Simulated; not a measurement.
# Sn2Ir: stress in a strained cell, part 2 of 2

Sn2Ir is deformed so: zz strain of -1 %. What stress and forces result, by LAPW, PAW and all-electron datasets made for the crystal?

DFT LDA; a database cell (COD). «Crystal datasets» are all-electron PAW datasets made for this crystal. Earlier steps stand in the parts before.

## Step 5: Datasets made for this crystal

Input file input.yaml:

```yaml
crystal:
  lattice:
    - [0.0, 3.169, 3.13731]
    - [3.169, 0.0, 3.13731]
    - [3.169, 3.169, 0.0]
  atoms:
    - { symbol: Sn, position: [0.25, 0.25, 0.25] }
    - { symbol: Sn, position: [0.75, 0.75, 0.75] }
    - { symbol: Ir, position: [0.0, 0.0, 0.0] }
kpoints:
  mp_grid: { grid: [10, 10, 10] }
scf:
  occupations: { method: fermi_dirac, width: 0.03 }
hamiltonian:
  xc: lda
  pseudopotentials: { kind: all_electron, datasets: crystal }
output:
  forces: true
  stress: true
  eigenvalues: true
  efg: { contact_densities: true }
```

On the command line:

```sh
$ dft run input.yaml --threads 1 --pin off --max-ram 4096MiB --backend cpu --events-out ev --progress --plain --runs-dir out
```

Standard output:

```text
hamiltonian.pseudopotentials.datasets: crystal makes datasets for this crystal and solves the spheres of its atoms anew in each pass: cutoff 260.0 eV, the density's 1040.0 eV; for an error of 0.50 meV an atom under PBE, 1.5 meV for the cell; an energy difference from a run of another recipe may be off by several times the error for the cell, under r2SCAN by more, where some 0.1 meV an atom stays at smaller errors; Sn in spheres of 1.365 Å, 22 of its electrons in bands; Ir in spheres of 1.365 Å, 17 of its electrons in bands
Sn, Ir: output.efg is read without spin–orbit coupling, which moves field gradients at and beside such atoms by some per cent and up to a factor of two; PAW files take it under magnetization.noncollinear and magnetization.spin_orbit
Engine: dft
Pseudopotentials: kind: all_electron
Pseudopotential: Sn, paw, valence charge 22, recommended cutoff 260 eV (normal), Koelling and Harmon's equation, gaussian nucleus
Pseudopotential: Ir, paw, valence charge 17, recommended cutoff 260 eV (normal), Koelling and Harmon's equation, gaussian nucleus
Functional definition: SPW92
  exchange = slater_x
  correlation = pw_c
Crystal: 3 atoms, lattice volume = 63.013 Å³
Basis set: ecut = 260 eV, 609 PW (Γ)
Bands: 37, of which v1, the nominal top of the filled ones, is band 31 counted from 1 (30 counted from 0)
Symmetry: 16 space group operations
Space group: I4/mmm (ITA 139), of the structure as read, at distance tolerance 4.0e-5 Å
k-points: 102 of 1000
Non-local potential: Sn, projectors of the file, l = 0: 3, l = 1: 3, l = 2: 2
Non-local potential: Ir, projectors of the file, l = 0: 2, l = 1: 2, l = 2: 2
PAW form: soft (Blöchl's): semilocal exchange-correlation on the pseudo side does not see the compensation charge
PAW one-centre angular grid: Sn, 590 points (default); XC on its mesh's 1861 points in the sphere
PAW one-centre angular grid: Ir, 590 points (default); XC on its mesh's 1815 points in the sphere
Initial density: superposition of atomic densities (neutral atoms: chi_scale 0, normalization atom)
Initial wavefunctions: pseudopotential atomic-orbital guess
Functional: x = slater, c = lda
iter 1 solved again at ethr=2.42e-3 eV; its pass at ethr=1.00e-1 eV (dr2=1.47e0 eV) is discarded
SCF iter   1: F=—  HF=-820645.521038 eV  |F-HF|=—  |Δ(HF+E_count)|=         —  Δρ=5.16e-2  dr2=1.55e0  ethr=2.42e-3  ⟨swp⟩=3.0  Hψ=18385  notcnv=0
preconditioner: auto → LDOS  [metal: Δε(μ)=0.034 eV  Ē_g=17.837 eV  σ=0.030 eV  W_gap=0.26  n_scr=14 (ndim 8)  ℏωp=28.5 eV  f_vac=0.022  D(μ)=1.59/eV (n_scr^D=14)  β→1.0]
iter 2 solved again at ethr=2.21e-4 eV; its pass at ethr=2.42e-3 eV (dr2=1.35e-1 eV) is discarded
SCF iter   2: F=—  HF=-820645.013114 eV  |F-HF|=—  |Δ(HF+E_count)|=   5.08e-1  Δρ=1.82e-2  dr2=1.36e-1  ethr=2.21e-4  ⟨swp⟩=2.1  Hψ=17895  notcnv=0  defer=6
SCF iter   3: F=—  HF=-820644.985002 eV  |F-HF|=—  |Δ(HF+E_count)|=   2.81e-2  Δρ=1.77e-3  dr2=2.05e-3  ethr=2.21e-4  ⟨swp⟩=3.0  Hψ=9034  notcnv=0  defer=2
SCF iter   4: F=—  HF=-820644.985043 eV  |F-HF|=—  |Δ(HF+E_count)|=   4.15e-5  Δρ=1.21e-3  dr2=8.41e-4  ethr=3.36e-6  ⟨swp⟩=3.0  Hψ=10676  notcnv=0  defer=1
SCF iter   5: F=—  HF=-820644.984496 eV  |F-HF|=—  |Δ(HF+E_count)|=   5.47e-4  Δρ=5.51e-4  dr2=2.84e-4  ethr=1.38e-6  ⟨swp⟩=3.0  Hψ=11623  notcnv=0
SCF iter   6: F=—  HF=-820644.984537 eV  |F-HF|=—  |Δ(HF+E_count)|=   4.06e-5  Δρ=1.91e-4  dr2=1.90e-5  ethr=4.66e-7  ⟨swp⟩=3.0  Hψ=9607  notcnv=0
SCF iter   7: F=—  HF=-820644.984563 eV  |F-HF|=—  |Δ(HF+E_count)|=   2.68e-5  Δρ=1.69e-4  dr2=2.17e-5  ethr=3.12e-8  ⟨swp⟩=3.0  Hψ=9820  notcnv=0
SCF iter   8: F=—  HF=-820644.984530 eV  |F-HF|=—  |Δ(HF+E_count)|=   3.34e-5  Δρ=3.65e-5  dr2=7.86e-7  ethr=3.12e-8  ⟨swp⟩=3.0  Hψ=9615  notcnv=0
SCF iter   9: F=—  HF=-820644.984529 eV  |F-HF|=—  |Δ(HF+E_count)|=   7.52e-7  Δρ=1.06e-5  dr2=8.83e-8  ethr=1.29e-9  ⟨swp⟩=3.0  Hψ=9131  notcnv=0
SCF iter  10: F=—  HF=-820644.984563 eV  |F-HF|=—  |Δ(HF+E_count)|=   3.39e-5  Δρ=1.85e-5  dr2=2.70e-8  ethr=1.45e-10  ⟨swp⟩=4.0  Hψ=10226  notcnv=0
SCF iter  11: F=-820644.984563 eV  HF=-820644.984563 eV  |F-HF|=4.26e-8  |Δ(HF+E_count)|=   9.49e-8  Δρ=7.41e-6  dr2=4.53e-8  ethr=4.42e-11  ⟨swp⟩=3.0  Hψ=7777  notcnv=0
SCF 1 converged in 11 iterations: F = -820644.984557 eV  dr2 = 4.53e-8
  Residual-converged pass: ⟨swp⟩=3.0  Hψ=6564  notcnv=0  max |occ|·‖R‖ = 6.4e-6 eV (tolerance 6.5e-6 eV)  dr2=4.55e-8  dr2_onsite=9.29e-8  max |Δocc| = 6.1e-12
SCF converged after 11 iterations
Free energy (F): -820644.984557 eV
Harris-Foulkes:  -820644.984557 eV  (|F-HF|=4.26e-8)
Internal energy: -820644.979440 eV  (E = F + TS)
E sigma→0 (E₀):  -820644.981998 eV
Entropy (-TS):   -0.005117 eV (-1.706 meV/atom)
Past the cutoff: the bands carry plane waves up to 1.75 times it, of which those up to 1.5 times it add -0.000394 eV an atom, each by itself; the spheres take 0.000667 eV an atom off the energy for waves past 1.75 times it
By the cutoff:   a pressure is off by up to 0.010 GPa (1.2 times the spheres' own share and the shells' term, over an atom's volume, and 0.004 GPa: a bound that held against runs at twice the plane waves)
Past the cutoffs: a stress includes 0.0001 GPa for waves and charges beyond them, in addition to the slope of what the spheres take
In the spheres:  the bands' charges fall short by 1.0e-6 e at most (sound up to 1e-3)
Fermi energy:    18.591172 eV
--- Per-component energies (eV) ---
  The terms above E_closure are by the made datasets' own strengths, without shells solved beside the bands.
--- Forces (eV/Å), atoms counted from 1 ---
  atom   1  Sn    -0.00000000     0.00000000     0.00000000
  atom   2  Sn     0.00000000     0.00000000     0.00000000
  atom   3  Ir     0.00000000     0.00000000    -0.00000000
  max |Σ_I F_I| component: 1.89e-29 eV/Å
--- Stress (GPa, compression-positive) ---
       -1.099585       0.000000       0.000000
        0.000000      -1.099585      -0.000000
        0.000000       0.000000      -0.399615
  P = ⅓ Tr σ = -0.8663 GPa (-8.663 kbar)
--- PAW observables at the nuclei: V_zz in 10²¹ V/m², potentials from the cell's mean, atoms counted from 1 ---
  atom   1  Sn V_zz =    +0.399284   η = 0.0000   by run symmetry: allowed
            electrostatic potential = -8175.521695 V   contact ρ = 1231315.643877 e/Å³
  atom   2  Sn V_zz =    +0.399284   η = 0.0000   by run symmetry: allowed
            electrostatic potential = -8175.521695 V   contact ρ = 1231315.643877 e/Å³
  atom   3  Ir V_zz =    +0.453936   η = 0.0000   by run symmetry: allowed
            electrostatic potential = -15780.149962 V   contact ρ = 11117172.745598 e/Å³
--- Band table (eV; the first three rows and the last of 102) ---
  k-point 0: bands = ["-110.2308", "-110.2302", "-73.0192", "-66.1599", "-66.1563", "-66.1563", "-66.1553", "-66.1525", "-66.1525", "-29.8860", "-29.8860", "-29.8769", "-2.8553", "-2.8382", "-2.7247", "-2.7247", "-2.7158", "-2.5560", "-2.5540", "-2.5540", "-2.4169", "-2.4117", "6.9097", "14.1131", "14.1495", "14.1495", "16.2634", "16.4243", "16.4608", "22.1437", "22.1437", "22.3796", "22.4603"]
  k-point 1: bands = ["-110.2307", "-110.2302", "-73.0192", "-66.1597", "-66.1562", "-66.1562", "-66.1554", "-66.1526", "-66.1526", "-29.8861", "-29.8860", "-29.8769", "-2.8446", "-2.8280", "-2.7230", "-2.7204", "-2.7127", "-2.5593", "-2.5579", "-2.5565", "-2.4276", "-2.4230", "7.0349", "13.6316", "14.1920", "14.2130", "16.3756", "16.4118", "16.8327", "20.5262", "21.4989", "21.5484", "22.4937"]
  k-point 2: bands = ["-110.2307", "-110.2302", "-73.0192", "-66.1594", "-66.1559", "-66.1559", "-66.1558", "-66.1529", "-66.1529", "-29.8864", "-29.8861", "-29.8770", "-2.8138", "-2.7985", "-2.7175", "-2.7080", "-2.7020", "-2.5701", "-2.5693", "-2.5653", "-2.4584", "-2.4557", "7.4043", "12.7393", "14.3669", "14.3807", "16.2798", "16.3129", "17.6910", "18.8656", "20.5519", "20.5952", "21.9702"]
  k-point 101: bands = ["-110.2305", "-110.2304", "-73.0192", "-66.1604", "-66.1566", "-66.1566", "-66.1548", "-66.1522", "-66.1522", "-29.8863", "-29.8863", "-29.8785", "-2.8141", "-2.7597", "-2.7199", "-2.6344", "-2.6344", "-2.6325", "-2.6325", "-2.5769", "-2.5409", "-2.4229", "10.3492", "11.4765", "12.1233", "15.6111", "15.6111", "16.0734", "16.0734", "16.4253", "16.5916", "19.8535", "21.9260"]
```

Run time: 43 s. Hardware: 1 thread of Arm Neoverse V2, shared host; peak memory 0.98 GiB.

Result: pressure -0.87 GPa; no gap; Vzz Sn1 0.40 (η = 0.00), Ir3 0.45 (η = 0.00) (10²¹ V/m²).

## Step 6: Stress and forces compared

Stress (GPa, compression positive):

```csv
method,xx,yy,zz,yz,xz,xy
LAPW,-1.10,-1.10,-0.40,0.00,0.00,0.00
PAW,-1.09,-1.09,-0.39,0.00,0.00,0.00
crystal datasets,-1.10,-1.10,-0.40,0.00,0.00,0.00
```

| method | pressure (GPa) | Vzz Sn1 (10²¹ V/m²) | Vzz Ir3 (10²¹ V/m²) | SCF cycles, by the record's count |
| --- | --- | --- | --- | --- |
| LAPW | -0.86 | – | – | 8 |
| PAW | -0.86 | 0.40 | 0.47 | 6 |
| crystal datasets | -0.87 | 0.40 | 0.45 | 11 |

## Step 7: Results

The summary covers parts 1 to 2.

| quantity | value |
| --- | --- |
| pressure | LAPW -0.86, PAW -0.86, crystal datasets -0.87 GPa |
| largest shear or deviatoric stress (LAPW) | 0.47 GPa |

**Reading.** The largest part of the stress beyond the pressure is 0.47 GPa in size, in the zz component; the atoms are carried along and not relaxed. No run of the undeformed cell stands beside it, so pressure and stress hold what the given cell had before the change, as far as its symmetry allows. PAW: stress within 0.01 GPa of LAPW. Crystal datasets: stress within 0.01 GPa of LAPW. Spin-orbit coupling is left out, though the cell holds Ir; in elements this heavy it can shift bands and gaps by tenths of an eV.
